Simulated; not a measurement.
Geometry optimisation, DFT PBE-D3(BJ), scalar-relativistic, plane waves, PAW.

The input (input.yaml):

```yaml
accuracy: low
crystal:
  lattice:
    - [-3.237351, -5.607256, 0.0]
    - [4.856027, -2.803628, 0.0]
    - [0.0, 0.0, 5.222061]
  atoms:
    - { symbol: Zn, position: [0.5, 0.6666667, 0.5005917] }
    - { symbol: Zn, position: [0.5, 0.3333333, 0.0005917] }
    - { symbol: O, position: [0.5, 0.6666667, 0.8797183] }
    - { symbol: O, position: [0.5, 0.3333333, 0.3797183] }
    - { symbol: Zn, position: [0.25, 0.1666667, 0.5005917] }
    - { symbol: Zn, position: [0.25, 0.8333333, 0.0005917] }
    - { symbol: O, position: [0.25, 0.1666667, 0.8797183] }
    - { symbol: O, position: [0.25, 0.8333333, 0.3797183] }
    - { symbol: Zn, position: [0.0, 0.6666667, 0.5005917] }
    - { symbol: Zn, position: [0.0, 0.3333333, 0.0005917] }
    - { symbol: O, position: [0.0, 0.6666667, 0.8797183] }
    - { symbol: O, position: [0.0, 0.3333333, 0.3797183] }
    - { symbol: Zn, position: [0.75, 0.1666667, 0.5005917] }
    - { symbol: Zn, position: [0.75, 0.8333333, 0.0005917] }
    - { symbol: O, position: [0.75, 0.1666667, 0.8797183] }
    - { symbol: O, position: [0.75, 0.8333333, 0.3797183] }
    - { symbol: Cu, position: [-0.0040289, 0.1642489, 0.6905646] }
total_charge: 1
basis:
  ecutwfc: 420.0
kpoints:
  mp_grid: { grid: [2, 2, 2] }
hamiltonian:
  xc: pbe
  dispersion: d3bj
  pseudopotentials: { kind: paw, paw: { folder: soft_1 } }
scf:
  occupations: { method: fermi_dirac, width: 0.05 }
  lower_state_search: "off"
relax:
  f_tol: 0.08
  max_steps: 25
  adjacent_minimum: "off"
```

Run as:

```bash
$ dft run input.yaml --threads 1 --pin off --max-ram 3072MiB --backend cpu --events-out ev --progress --plain --runs-dir out
```

Question: Where does it end, and by what steps?

Answer: The forces met the threshold. Limits of this set-up: coarse k mesh, low accuracy level, charged cell in a uniform background, uncorrected. After 6 steps the energy has fallen by 4.711 eV; Cu17 moved furthest, 0.88 Å. The start is strongly strained (largest force component 8 eV/Å), so its close contacts needn't be bonds. Parted: O12–Cu17 (1.88 → 2.50 Å). Joined: O11–Cu17 (2.96 → 2.05 Å).

```
step  energy less start (eV)  largest force component (eV/Å)  accepted
   0                  0.0000                           8.062       yes
   1                 -3.0191                           2.977       yes
   2                 -4.0671                           1.302       yes
   3                 -4.3859                           0.830       yes
   4                 -4.5774                           0.495       yes
   5                 -4.7014                           0.099       yes
   6                 -4.7113                           0.032       yes
```

```xyz
17
Lattice="-3.2374 -5.6073 0.0000 4.8560 -2.8036 0.0000 0.0000 0.0000 5.2221" Properties=species:S:1:pos:R:3
Zn 1.723 -4.732 2.655
Zn 0.068 -3.775 -0.085
O 1.671 -4.701 4.590
O 0.159 -3.827 1.879
Zn 0.019 -2.044 2.490
Zn 3.207 -3.810 0.104
O 0.032 -1.903 4.568
O 3.297 -3.742 2.037
Zn 3.141 -1.813 2.538
Zn 1.722 -0.992 0.053
O 3.284 -1.895 4.610
O 1.572 -0.906 1.982
Zn -1.455 -4.599 2.490
Zn 1.667 -6.477 0.105
O -1.571 -4.679 4.569
O 1.652 -6.591 2.038
Cu 0.047 -0.024 3.761
```

Run time: 65 s on 1 thread of Intel(R) Xeon(R) Platinum 8259CL CPU @ 2.50GHz (Skylake/Cascade Lake) (shared host), peak memory 0.56 GiB.
